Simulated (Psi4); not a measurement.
# SiHCl3 (trichlorosilane) at HF/def2-SVPD

What is the energy change on altering one bond length of SiHCl3 (trichlorosilane) at HF/def2-SVPD? 

The calculation is run with Psi4 1.11.

4 further runs of the same task are left out: 4 that didn't finish. Runs told in other sessions of the task aren't counted.

**What was measured.**

From NIST CCCBDB, for the gas: dipole moment 0.86 D.

How close the calculation comes is told below.

### Step 1. The molecule

The species is SiHCl3 (5 atoms), meant as a singlet with charge 0. As SMILES, `Cl[SiH](Cl)Cl`. Geometry: relaxed at PBE0-D4/def2-TZVP.

Bond lengths: Cl1–Si2 2.030 Å, Si2–Cl3 2.030 Å, Si2–Cl4 2.030 Å, Si2–H5 1.469 Å. Angles: Cl1–Si2–Cl3 109.5°, Cl1–Si2–Cl4 109.5°, Cl3–Si2–Cl4 109.5°, Cl1–Si2–H5 109.5°, Cl3–Si2–H5 109.4°, Cl4–Si2–H5 109.4°.

### Step 2. Energy and gradient at HF/def2-SVPD

File calc.py:

```python
import psi4

psi4.set_memory('2200 MB')
psi4.set_num_threads(1)
psi4.core.set_output_file('psi4.out', False)

molecule = psi4.geometry("""
0 1
Cl     1.690930    -0.571430     0.891880
Si    -0.081300    -0.012690     0.075440
Cl     0.017700     1.933700    -0.491290
Cl    -0.476020    -1.170520    -1.544190
H     -1.151310    -0.179060     1.068150
units angstrom
symmetry c1
no_reorient
no_com
""")

psi4.set_options({
    'basis': 'def2-SVPD',
    'puream': True,
    'e_convergence': 1e-09,
    'd_convergence': 1e-08,
    'scf_type': 'pk',
})

e, wfn = psi4.gradient("hf", molecule=molecule, return_wfn=True)
print('gradient / Eh bohr^-1')
print(e.np.round(6))
print(f'energy = {wfn.energy():.10f} Eh')
```

Launch:

```
$ python calc.py
```

psi4.out, cut to the lines that bear on the results:

```text
[...]
  Running in c1 symmetry.
[...]
  Nuclear repulsion =  338.990847764318517
[...]
  Multiplicity = 1
[...]
  Nalpha       = 33
  Nbeta        = 33
[...]
    Number of basis functions: 113
[...]
   @RHF iter   1: -1667.62389481497939   -8.08416e-03   2.16689e-03 ADIIS/DIIS
[...]
   @RHF iter  10: -1667.66358955503279   -1.34150e-11   4.40800e-09 DIIS
[...]
    Orbital Energies [Eh]
    ---------------------
    Doubly Occupied:
       1A   -104.826265     2A   -104.826259     3A   -104.826254
       4A    -68.900361     5A    -10.588239     6A    -10.588236
       7A    -10.588225     8A     -8.062920     9A     -8.062918
      10A     -8.062914    11A     -8.060223    12A     -8.060220
      13A     -8.060206    14A     -8.060195    15A     -8.060189
      16A     -8.060185    17A     -6.256969    18A     -4.368660
      19A     -4.368659    20A     -4.366588    21A     -1.158731
      22A     -1.114875    23A     -1.114874    24A     -0.731449
      25A     -0.591928    26A     -0.586496    27A     -0.586494
      28A     -0.511908    29A     -0.511907    30A     -0.485610
      31A     -0.485607    32A     -0.478069    33A     -0.469719
[...]
  @RHF Final Energy: -1667.66358955503279
   => Energetics <=
    Nuclear Repulsion Energy =            338.9908477643185165
    One-Electron Energy =               -2981.5441721384440825
    Two-Electron Energy =                 974.8897348190928369
    Total Energy =                      -1667.6635895550327859
[...]
 Multipole Moments:
 ------------------------------------------------------------------------------------
     Multipole            Electronic (a.u.)      Nuclear  (a.u.)        Total (a.u.)
 ------------------------------------------------------------------------------------
 L = 1.  Multiply by 2.5417464519 to convert [e a0] to [Debye]
 Dipole X            :        -35.5604692           35.2714736           -0.2889956
 Dipole Y            :         -5.5309581            5.4859316           -0.0450265
 Dipole Z            :         32.9923344          -32.7241794            0.2681550
 Magnitude           :                                                    0.3968034
[...]
  -Total Gradient:
     Atom            X                  Y                   Z
    ------   -----------------  -----------------  -----------------
       1       -0.009590206749     0.002994836842    -0.004323320438
       2        0.011143425692     0.001737947081    -0.010338173462
       3       -0.000604710270    -0.010489033958     0.003117339198
       4        0.002051369317     0.006212890194     0.008763751097
       5       -0.002999878010    -0.000456640157     0.002780403614
[...]
```

Standard output:

```text
gradient / Eh bohr^-1
[[-0.00959   0.002995 -0.004323]
 [ 0.011143  0.001738 -0.010338]
 [-0.000605 -0.010489  0.003117]
 [ 0.002051  0.006213  0.008764]
 [-0.003    -0.000457  0.00278 ]]
energy = -1667.6635895550 Eh
```

Run time: 17 s. Hardware: 1 thread of Intel Xeon Platinum 8259CL at 2.50GHz (Skylake/Cascade Lake), shared host; peak memory 0.49 GiB.

### Step 3. The distorted shape: a single-point energy at HF/def2-SVPD

File job.py:

```python
import psi4

psi4.set_memory(2200000000)
psi4.set_num_threads(1)
psi4.set_output_file('output.dat', False)

mol = psi4.geometry("""
Cl     3.04573207    -4.02228395     2.54215785
Si    -0.30329726    -2.96641837     0.99930985
Cl     0.03344815     3.65416341    -0.92840355
Cl    -1.04920996    -5.15439997    -2.06134727
H     -2.32532311    -3.28081211     2.87525987
units bohr
symmetry c1
no_reorient
no_com
""")

psi4.set_options({
    'basis': 'def2-SVPD',
    'puream': True,
    'e_convergence': 1e-09,
    'd_convergence': 1e-08,
    'scf_type': 'pk',
})

e, wfn = psi4.energy("scf", molecule=mol, return_wfn=True)
psi4.oeprop(wfn, "QUADRUPOLE", "LOWDIN_CHARGES", "MULLIKEN_CHARGES", title="SCF")
print(f'scf energy: {e:.10f} Eh')
```

Launch:

```
$ python job.py
```

output.dat, cut to the lines that bear on the results:

```text
[...]
  Running in c1 symmetry.
[...]
  Nuclear repulsion =  282.676169958153139
[...]
  Multiplicity = 1
[...]
  Nalpha       = 33
  Nbeta        = 33
[...]
    Number of basis functions: 113
[...]
   @RHF iter   1: -1667.36752342717477   -4.08541e-01   3.38495e-03 ADIIS/DIIS
[...]
   @RHF iter  13: -1667.49459864829419   -6.13909e-12   3.81746e-09 DIIS
[...]
  @RHF Final Energy: -1667.49459864829419
   => Energetics <=
    Nuclear Repulsion Energy =            282.6761699581531389
    One-Electron Energy =               -2867.7229518014632959
    Two-Electron Energy =                 917.5521831950161413
    Total Energy =                      -1667.4945986482941862
[...]
 Multipole Moments:
 ------------------------------------------------------------------------------------
     Multipole            Electronic (a.u.)      Nuclear  (a.u.)        Total (a.u.)
 ------------------------------------------------------------------------------------
 L = 1.  Multiply by 2.5417464519 to convert [e a0] to [Debye]
 Dipole X            :        -28.2401450           27.9380097           -0.3021353
 Dipole Y            :        135.2153005         -138.6935180           -3.4782174
 Dipole Z            :         -8.1323676            9.2565173            1.1241497
 Magnitude           :                                                    3.6678324
 L = 2.  Multiply by 1.3450342976 to convert [e a0^2] to [Debye ang]
 Quadrupole XX       :       -220.8493512          183.1285275          -37.7208237
 Quadrupole XY       :         94.8381810          -94.0241092            0.8140718
[...]
  Mulliken Charges: (a.u.)
   Center  Symbol    Alpha    Beta     Spin     Total
       1    CL     8.71433  8.71433  0.00000 -0.42866
       2    SI     6.26207  6.26207  0.00000  1.47586
       3    CL     8.80875  8.80875  0.00000 -0.61749
       4    CL     8.71433  8.71433  0.00000 -0.42866
       5     H     0.50052  0.50052  0.00000 -0.00104
   Total alpha = 33.00000, Total beta = 33.00000, Total charge = -0.00000
  Lowdin Charges: (a.u.)
   Center  Symbol    Alpha    Beta     Spin     Total
       1    CL     8.47306  8.47306  0.00000  0.05389
[...]
```

On the terminal:

```text
scf energy: -1667.4945986483 Eh
```

Wall time 8.7 s (1 thread of Intel Xeon Platinum 8259CL at 2.50GHz (Skylake/Cascade Lake), shared host); peak memory 0.49 GiB.

### Step 4. Outcome

At HF/def2-SVPD:

| quantity | value |
| --- | --- |
| first shape: total energy | -1667.66359 Eh |
| first shape: dipole moment | 1.01 D |
| first shape: HOMO energy | -12.78 eV |
| first shape: LUMO energy | 2.12 eV |
| first shape: HOMO–LUMO gap | 14.90 eV |
| first shape: largest force on an atom | 0.787 eV/Å |
| distorted shape: total energy | -1667.49460 Eh |
| distorted shape: dipole moment | 9.32 D |
| distorted shape: HOMO energy | -9.67 eV |
| distorted shape: LUMO energy | -2.61 eV |
| distorted shape: HOMO–LUMO gap | 7.07 eV |
| energy change with the Si2–Cl3 bond stretched from 2.030 to 3.653 Å | 4.598 eV |

One bond (distorted shape) is far stretched, which a spin-restricted single reference describes badly; a broken-symmetry solution may lie lower. With the Si2–Cl3 bond stretched from 2.030 to 3.653 Å the energy rises by 4.60 eV (106 kcal/mol). The first shape isn't relaxed at this level, so the change isn't measured from a minimum. A restricted reference can't describe the breaking bond well at this length. The largest force (first shape) is 0.79 eV/Å: the shape isn't a stationary point for this species at this level. Experiment gives 0.86 D for the dipole moment (NIST CCCBDB), so the computed value is 0.15 D (17 %) too high. Mulliken charges (distorted shape) run from -0.62 on Cl3 to +1.48 on Si2; in a basis this large or diffuse they mean little.
